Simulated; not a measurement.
# Ba3Na: single points about a listed cell

Aim: see how energy, forces, stress and gap of Ba3Na answer to moves of single atoms, swapped elements, other functionals. Nothing is relaxed unless a step says so.

Computed with an electronic-structure code (DFT PBEsol, scalar-relativistic, plane waves, PAW, unless a step's input says otherwise).

**1. The starting structure**

The structure is cubic, space group Pm-3m (No. 221). The conventional cell has a = 6.233 Å, b = 6.233 Å, c = 6.233 Å, α = 90.00°, β = 90.00°, γ = 90.00°. Na (site symmetry m-3m) is surrounded by 12 Ba at 4.41 Å. Ba (site symmetry 4/mmm) has 4 Na at 4.41 Å and 8 Ba at 4.41 Å as nearest neighbours.

Structure file:

```
Na Ba
1.0
     6.23259    0.00000    0.00000
     0.00000    6.23259    0.00000
     0.00000    0.00000    6.23259
Na Ba
1 3
Cartesian
  0.0000 0.0000 0.0000
  0.0000 3.1163 3.1163
  3.1163 0.0000 3.1163
  3.1163 3.1163 0.0000
```

The structure comes from the Materials Project (structure only).

**2. A single atom displaced**

The change: atom 4 (Ba) moved by 0.23 Å.

input.yaml

```yaml
crystal:
  lattice:
    - [6.23258708, 0.0, 0.0]
    - [0.0, 6.23258708, 0.0]
    - [0.0, 0.0, 6.23258708]
  atoms:
    - { symbol: Na, position: [0.0, 0.0, 0.0] }
    - { symbol: Ba, position: [0.0, 0.5, 0.5] }
    - { symbol: Ba, position: [0.5, 0.0, 0.5] }
    - { symbol: Ba, position: [0.5282836, 0.5048583356, -0.0219026222] }
basis:
  ecutwfc: 420
kpoints:
  mp_grid: { grid: [6, 6, 6] }
hamiltonian:
  xc: pbesol
scf:
  occupations: { method: gaussian, width: 0.1 }
output:
  forces: true
  stress: true
  eigenvalues: true
  populations: true
```

Log, shortened:

```text
Warning: RAYON_NUM_THREADS=1 ignored (pool sized by the plan → 1); use --threads N
[...]
Pseudopotentials: kind: paw
Pseudopotential: Na, paw, valence charge 9, recommended cutoff 420 eV (normal), Na.paw
Pseudopotential: Ba, paw, valence charge 10, recommended cutoff 420 eV (normal), Ba.paw
Functional definition: PBEsol
[...]
Crystal: 4 atoms, lattice volume = 242.106 Å³
Basis set: ecut = 420 eV, 4729 PW (Γ), exchange–correlation on 90×90×90 points (8 copies of the dense FFT grid, shifted against one another)
Bands: 24, of which v1, the nominal top of the filled ones, is band 20 counted from 1 (19 counted from 0)
Symmetry: 1 space group operations
Space group: P1 (ITA 1), of the structure as read, at distance tolerance 6.2e-5 Å
k-points: 112 of 216 (time reversal used)
[...]
SCF iter   1: F=—  HF=-19063.381065 eV  |F-HF|=—  |Δ(HF+E_count)|=         —  Δρ=2.11e-3  dr2=2.17e-2  ethr=1.77e-3  ⟨swp⟩=8.2  Hψ=14477  notcnv=0
[...]
SCF iter   7: F=-19063.376979 eV  HF=-19063.376979 eV  |F-HF|=2.22e-8  |Δ(HF+E_count)|=   1.88e-7  Δρ=3.85e-6  dr2=4.17e-8  ethr=2.56e-10  ⟨swp⟩=9.0  Hψ=15899  notcnv=0
[...]
SCF converged after 7 iterations
Free energy (F): -19063.376979 eV
[...]
E sigma→0 (E₀):  -19063.362901 eV
Entropy (-TS):   -0.028155 eV (-7.039 meV/atom)
Fermi energy:    4.649643 eV
[...]
--- Forces (eV/Å), atoms counted from 1 ---
  atom   1  Na     0.04119592     0.00752948    -0.01691186
  atom   2  Ba     0.15672984    -0.00231786    -0.12225047
  atom   3  Ba    -0.01150306     0.02654923    -0.11808203
  atom   4  Ba    -0.18642186    -0.03176071     0.25725073
[...]
--- Stress (GPa, compression-positive) ---
       -0.716133      -0.003175      -0.023096
       -0.003175      -0.721836      -0.003746
       -0.023096      -0.003746      -0.707007
  P = ⅓ Tr σ = -0.7150 GPa (-7.150 kbar)
--- Band table (eV; the first three rows and the last of 112) ---
  k-point 0: bands = ["-47.6759", "-24.4718", "-24.4248", "-24.4213", "-19.7610", "-19.7604", "-19.7600", "-9.7848", "-9.7733", "-9.7652", "-9.5710", "-9.5618", "-9.5603", "-9.4274", "-9.4255", "-9.4188", "1.8310", "3.6297", "4.4375", "4.4454", "4.7968", "4.8181", "4.8220", "6.3504"]
[...]
--- Löwdin populations: 4 sites ---
  site symbol       q [e]
     0     Na      9.3990
     1     Ba      9.3201
     2     Ba      9.3197
     3     Ba      9.3175
  spilling = 0.042149 (of n_electrons = 39.000000)
```

It took 33 s on 1 thread of an x86-64 CPU, shared host; peak memory 0.8 GiB.

Per atom:

```
atom  Löwdin electrons
 Na1              9.40
 Ba2              9.32
 Ba3              9.32
 Ba4              9.32
```

The Löwdin counts miss 1.64 of the 39 electrons, which the atomic orbitals do not span, so they are no charges.

**3. Another functional, on a distorted cell: r2SCAN**

What differs from the listed cell: strain xx, yy, zz, yz, xz, xy = +3.7, +3.7, +3.7, +0.0, +0.0, +0.0 %.

input.yaml

```yaml
crystal:
  lattice:
    - [6.4656858368, 0.0, 0.0]
    - [0.0, 6.4656858368, 0.0]
    - [0.0, 0.0, 6.4656858368]
  atoms:
    - { symbol: Na, position: [0.0, 0.0, 0.0] }
    - { symbol: Ba, position: [0.0, 0.5, 0.5] }
    - { symbol: Ba, position: [0.5, 0.0, 0.5] }
    - { symbol: Ba, position: [0.5, 0.5, 0.0] }
basis:
  ecutwfc: 500
kpoints:
  mp_grid: { grid: [8, 8, 8] }
hamiltonian:
  xc: r2scan
scf:
  occupations: { method: gaussian, width: 0.1 }
output:
  forces: true
  stress: true
  eigenvalues: true
```

Log, shortened:

```text
Warning: RAYON_NUM_THREADS=1 ignored (pool sized by the plan → 1); use --threads N
[...]
Pseudopotentials: kind: paw
Pseudopotential: Na, paw, valence charge 9, recommended cutoff 500 eV (meta_gga), Na.paw
Pseudopotential: Ba, paw, valence charge 10, recommended cutoff 500 eV (meta_gga), Ba.paw
Functional definition: r2SCAN
[...]
Crystal: 4 atoms, lattice volume = 270.299 Å³
Basis set: ecut = 500 eV, 6859 PW (Γ), exchange–correlation on 192×192×192 points (64 copies of the dense FFT grid, shifted against one another)
Bands: 24, of which v1, the nominal top of the filled ones, is band 20 counted from 1 (19 counted from 0)
Symmetry: 48 space group operations
Space group: Pm-3m (ITA 221), of the structure as read, at distance tolerance 6.5e-5 Å
k-points: 35 of 512
[...]
SCF converged after 8 iterations
Free energy (F): -19381.717787 eV
[...]
E sigma→0 (E₀):  -19381.706403 eV
Entropy (-TS):   -0.022769 eV (-5.692 meV/atom)
Fermi energy:    4.127810 eV
[...]
--- Forces (eV/Å), atoms counted from 1 ---
  atom   1  Na    -0.00000000    -0.00000000     0.00000000
  atom   2  Ba     0.00000000     0.00000000     0.00000000
  atom   3  Ba     0.00000000    -0.00000000     0.00000000
  atom   4  Ba     0.00000000     0.00000000    -0.00000000
[...]
--- Stress (GPa, compression-positive) ---
       -0.737125       0.000000       0.000000
       -0.000000      -0.737125       0.000000
        0.000000       0.000000      -0.737125
  P = ⅓ Tr σ = -0.7371 GPa (-7.371 kbar)
--- Band table (eV; the first three rows and the last of 35) ---
  k-point 0: bands = ["-51.0784", "-26.2617", "-26.2307", "-26.2307", "-21.4868", "-21.4868", "-21.4868", "-11.1183", "-11.1183", "-11.1183", "-10.9798", "-10.9798", "-10.9798", "-10.8721", "-10.8721", "-10.8721", "1.2580", "3.1511", "4.0156", "4.0156", "4.4672", "4.4672", "4.4672", "5.6124"]
[...]
```

Run time: 13 s. Hardware: 1 thread of an x86-64 CPU, shared host; peak memory 1.1 GiB.

**4. Substitution of an element: Ba → Be, probe on a coarse mesh**

The change: Be takes all sites of Ba, and lengths are scaled by 0.736 as a first guess of the size; strain xx, yy, zz, yz, xz, xy = -0.5, -0.5, -0.5, +0.0, +0.0, +0.0 %.

input.yaml

```yaml
crystal:
  lattice:
    - [4.5655321295, 0.0, 0.0]
    - [0.0, 4.5655321295, 0.0]
    - [0.0, 0.0, 4.5655321295]
  atoms:
    - { symbol: Na, position: [0.0, 0.0, 0.0] }
    - { symbol: Be, position: [0.0, 0.5, 0.5] }
    - { symbol: Be, position: [0.5, 0.0, 0.5] }
    - { symbol: Be, position: [0.5, 0.5, 0.0] }
basis:
  ecutwfc: 420
kpoints:
  mp_grid: { grid: [4, 4, 4] }
hamiltonian:
  xc: pbesol
scf:
  occupations: { method: gaussian, width: 0.1 }
output:
  forces: true
  stress: true
  eigenvalues: true
```

Log, shortened:

```text
[...]
SCF converged after 6 iterations
Free energy (F): -1740.673687 eV
[...]
E sigma→0 (E₀):  -1740.662909 eV
Entropy (-TS):   -0.021557 eV (-5.389 meV/atom)
Fermi energy:    1.381313 eV
[...]
--- Forces (eV/Å), atoms counted from 1 ---
  atom   1  Na    -0.00000000     0.00000000     0.00000000
  atom   2  Be     0.00000000    -0.00000000     0.00000000
  atom   3  Be    -0.00000000    -0.00000000     0.00000000
  atom   4  Be    -0.00000000     0.00000000    -0.00000000
[...]
--- Stress (GPa, compression-positive) ---
      -10.879930      -0.000000       0.000000
        0.000000     -10.879930       0.000000
        0.000000       0.000000     -10.879930
  P = ⅓ Tr σ = -10.8799 GPa (-108.799 kbar)
--- Band table (eV; the first three rows and the last of 10) ---
  k-point 0: bands = ["-50.1678", "-22.2543", "-22.2543", "-22.2543", "-4.1680", "1.4582", "1.4582", "1.4582", "2.1376", "2.1376", "5.3891", "5.7917"]
[...]
```

Wall time 0.58 s (1 thread of an x86-64 CPU, shared host); peak memory 0.35 GiB.

**5. One element swapped: Ba → Be**

Edit input.yaml of step 4 so:

```diff
@@ -13,3 +13,3 @@
 kpoints:
-  mp_grid: { grid: [4, 4, 4] }
+  mp_grid: { grid: [10, 10, 10] }
 hamiltonian:
@@ -22 +22,2 @@
   eigenvalues: true
+  populations: true
```

Log, shortened:

```text
Warning: RAYON_NUM_THREADS=1 ignored (pool sized by the plan → 1); use --threads N
[...]
Pseudopotentials: kind: paw
Pseudopotential: Na, paw, valence charge 9, recommended cutoff 420 eV (normal), Na.paw
Pseudopotential: Be, paw, valence charge 2, recommended cutoff 420 eV (normal), Be.paw
Functional definition: PBEsol
[...]
Crystal: 4 atoms, lattice volume = 95.164 Å³
Basis set: ecut = 420 eV, 1863 PW (Γ), exchange–correlation on 64×64×64 points (8 copies of the dense FFT grid, shifted against one another)
Bands: 12, of which v1, the nominal top of the filled ones, is band 8 counted from 1 (7 counted from 0)
Symmetry: 48 space group operations
Space group: Pm-3m (ITA 221), of the structure as read, at distance tolerance 4.6e-5 Å
k-points: 56 of 1000
[...]
SCF iter   1: F=—  HF=-1740.606419 eV  |F-HF|=—  |Δ(HF+E_count)|=         —  Δρ=2.65e-3  dr2=8.42e-3  ethr=1.77e-3  ⟨swp⟩=5.0  Hψ=3769  notcnv=0
[...]
SCF converged after 6 iterations
Free energy (F): -1740.603079 eV
[...]
E sigma→0 (E₀):  -1740.598335 eV
Entropy (-TS):   -0.009487 eV (-2.372 meV/atom)
Fermi energy:    1.311328 eV
[...]
--- Forces (eV/Å), atoms counted from 1 ---
  atom   1  Na    -0.00000000     0.00000000     0.00000000
  atom   2  Be     0.00000000    -0.00000000     0.00000000
  atom   3  Be    -0.00000000    -0.00000000     0.00000000
  atom   4  Be     0.00000000    -0.00000000     0.00000000
[...]
--- Stress (GPa, compression-positive) ---
      -10.819653       0.000000       0.000000
        0.000000     -10.819653       0.000000
       -0.000000       0.000000     -10.819653
  P = ⅓ Tr σ = -10.8197 GPa (-108.197 kbar)
--- Band table (eV; the first three rows and the last of 56) ---
  k-point 0: bands = ["-50.1194", "-22.2063", "-22.2063", "-22.2063", "-4.1744", "1.4501", "1.4501", "1.4501", "2.1352", "2.1352", "5.3803", "5.7888"]
[...]
--- Löwdin populations: 4 sites ---
  site symbol       q [e]
     0     Na      9.0245
     1     Be      1.4281
     2     Be      1.4281
     3     Be      1.4281
  spilling = 0.112748 (of n_electrons = 15.000000)
```

Wall time 2 s (1 thread of an x86-64 CPU, shared host); peak memory 0.4 GiB.

Per atom:

```
atom  Löwdin electrons
 Na1              9.02
 Be2              1.43
 Be3              1.43
 Be4              1.43
```

The Löwdin counts miss 1.69 of the 15 electrons, which the atomic orbitals do not span, so they are no charges.

**6. Another functional, on a distorted cell: LDA**

The change: strain xx, yy, zz, yz, xz, xy = -0.2, -0.2, -0.2, +0.0, +0.0, +0.0 %.

input.yaml

```yaml
crystal:
  lattice:
    - [6.2182521297, 0.0, 0.0]
    - [0.0, 6.2182521297, 0.0]
    - [0.0, 0.0, 6.2182521297]
  atoms:
    - { symbol: Na, position: [0.0, 0.0, 0.0] }
    - { symbol: Ba, position: [0.0, 0.5, 0.5] }
    - { symbol: Ba, position: [0.5, 0.0, 0.5] }
    - { symbol: Ba, position: [0.5, 0.5, 0.0] }
basis:
  ecutwfc: 420
kpoints:
  mp_grid: { grid: [8, 8, 8] }
hamiltonian:
  xc: lda
scf:
  occupations: { method: gaussian, width: 0.1 }
output:
  forces: true
  stress: true
  eigenvalues: true
```

Log, shortened:

```text
Warning: RAYON_NUM_THREADS=1 ignored (pool sized by the plan → 1); use --threads N
[...]
Pseudopotentials: kind: paw
Pseudopotential: Na, paw, valence charge 9, recommended cutoff 420 eV (normal), Na.paw
Pseudopotential: Ba, paw, valence charge 10, recommended cutoff 420 eV (normal), Ba.paw
Functional definition: SPW92
[...]
Crystal: 4 atoms, lattice volume = 240.439 Å³
Basis set: ecut = 420 eV, 4697 PW (Γ)
Bands: 24, of which v1, the nominal top of the filled ones, is band 20 counted from 1 (19 counted from 0)
Symmetry: 48 space group operations
Space group: Pm-3m (ITA 221), of the structure as read, at distance tolerance 6.2e-5 Å
k-points: 35 of 512
[...]
SCF iter   1: F=—  HF=-18804.943048 eV  |F-HF|=—  |Δ(HF+E_count)|=         —  Δρ=3.79e-3  dr2=3.17e-2  ethr=1.77e-3  ⟨swp⟩=8.2  Hψ=4495  notcnv=0
[...]
SCF iter   7: F=-18804.932626 eV  HF=-18804.932626 eV  |F-HF|=1.45e-8  |Δ(HF+E_count)|=   3.06e-8  Δρ=2.54e-6  dr2=2.87e-8  ethr=2.56e-10  ⟨swp⟩=8.3  Hψ=4934  notcnv=0
[...]
SCF converged after 7 iterations
Free energy (F): -18804.932626 eV
[...]
E sigma→0 (E₀):  -18804.917858 eV
Entropy (-TS):   -0.029536 eV (-7.384 meV/atom)
Fermi energy:    4.585360 eV
[...]
--- Forces (eV/Å), atoms counted from 1 ---
  atom   1  Na     0.00000000     0.00000000     0.00000000
  atom   2  Ba     0.00000000     0.00000000     0.00000000
  atom   3  Ba     0.00000000    -0.00000000     0.00000000
  atom   4  Ba     0.00000000    -0.00000000    -0.00000000
[...]
--- Stress (GPa, compression-positive) ---
       -1.223494       0.000000       0.000000
        0.000000      -1.223494       0.000000
        0.000000       0.000000      -1.223494
  P = ⅓ Tr σ = -1.2235 GPa (-12.235 kbar)
--- Band table (eV; the first three rows and the last of 35) ---
  k-point 0: bands = ["-47.5069", "-24.5925", "-24.5444", "-24.5444", "-20.0150", "-20.0150", "-20.0150", "-9.8550", "-9.8550", "-9.8550", "-9.6431", "-9.6431", "-9.6431", "-9.5018", "-9.5018", "-9.5018", "1.7392", "3.5415", "4.3490", "4.3490", "4.7001", "4.7001", "4.7001", "6.3375"]
[...]
```

Run time: 5.7 s. Hardware: 1 thread of an x86-64 CPU, shared host; peak memory 0.54 GiB.

**7. A single atom displaced**

Against the listed cell: atom 3 (Ba) moved by 0.15 Å.

input.yaml

```yaml
crystal:
  lattice:
    - [6.23258708, 0.0, 0.0]
    - [0.0, 6.23258708, 0.0]
    - [0.0, 0.0, 6.23258708]
  atoms:
    - { symbol: Na, position: [0.0, 0.0, 0.0] }
    - { symbol: Ba, position: [0.0, 0.5, 0.5] }
    - { symbol: Ba, position: [0.5, 0.0240670524, 0.5] }
    - { symbol: Ba, position: [0.5, 0.5, 0.0] }
basis:
  ecutwfc: 420
kpoints:
  mp_grid: { grid: [6, 6, 6] }
hamiltonian:
  xc: pbesol
scf:
  occupations: { method: gaussian, width: 0.1 }
output:
  forces: true
  stress: true
  eigenvalues: true
```

Log, shortened:

```text
Warning: RAYON_NUM_THREADS=1 ignored (pool sized by the plan → 1); use --threads N
[...]
Pseudopotentials: kind: paw
Pseudopotential: Na, paw, valence charge 9, recommended cutoff 420 eV (normal), Na.paw
Pseudopotential: Ba, paw, valence charge 10, recommended cutoff 420 eV (normal), Ba.paw
Functional definition: PBEsol
[...]
Crystal: 4 atoms, lattice volume = 242.106 Å³
Basis set: ecut = 420 eV, 4729 PW (Γ), exchange–correlation on 90×90×90 points (8 copies of the dense FFT grid, shifted against one another)
Bands: 24, of which v1, the nominal top of the filled ones, is band 20 counted from 1 (19 counted from 0)
Symmetry: 8 space group operations
Space group: P4mm (ITA 99), of the structure as read, at distance tolerance 6.2e-5 Å
k-points: 40 of 216 (time reversal used)
[...]
SCF converged after 7 iterations
Free energy (F): -19063.390285 eV
[...]
E sigma→0 (E₀):  -19063.376320 eV
Entropy (-TS):   -0.027930 eV (-6.982 meV/atom)
Fermi energy:    4.652445 eV
[...]
--- Forces (eV/Å), atoms counted from 1 ---
  atom   1  Na     0.00000000     0.01893890     0.00000000
  atom   2  Ba     0.00000000     0.13133956     0.00000000
  atom   3  Ba     0.00000000    -0.28162334     0.00000000
  atom   4  Ba    -0.00000000     0.13133956     0.00000000
[...]
--- Stress (GPa, compression-positive) ---
       -0.713101      -0.000000       0.000000
       -0.000000      -0.730265       0.000000
        0.000000       0.000000      -0.713101
  P = ⅓ Tr σ = -0.7188 GPa (-7.188 kbar)
--- Band table (eV; the first three rows and the last of 40) ---
  k-point 0: bands = ["-47.6756", "-24.4692", "-24.4212", "-24.4208", "-19.7601", "-19.7600", "-19.7600", "-9.7719", "-9.7719", "-9.7692", "-9.5625", "-9.5618", "-9.5618", "-9.4234", "-9.4217", "-9.4217", "1.8301", "3.6278", "4.4408", "4.4410", "4.7983", "4.8133", "4.8133", "6.3564"]
[...]
```

It took 9.7 s on 1 thread of an x86-64 CPU, shared host; peak memory 0.55 GiB.

**8. Results**

```
step                                             case  energy (meV/atom)  pressure (GPa)  largest force (eV/Å)  gap on the mesh (eV)
   2                          a single atom displaced               +0.0            -0.7                  0.32                  0.00
   3  another functional, on a distorted cell: r2SCAN                n/a            -0.7                  0.00                  0.00
   5                     one element swapped: Ba → Be                n/a           -10.8                  0.00                  0.00
   6     another functional, on a distorted cell: LDA                n/a            -1.2                  0.00                  0.00
   7                          a single atom displaced               -3.4            -0.7                  0.28                  0.00
```

Energies are counted from step 2, with the smearing taken to zero. Other atoms or functionals have another zero of energy (n/a). A gap of 0.00 means a metal on the mesh.

In words: Among the distorted cells of the listed formula and level the largest force, 0.32 eV/Å, acts on Ba4 in step 2. The distorted cells of the listed formula and level are metallic on the mesh. After the swap in step 5 the pressure is -10.8 GPa, so the guessed size was too large. Spin-orbit coupling is left out, which matters for the bands of Ba.
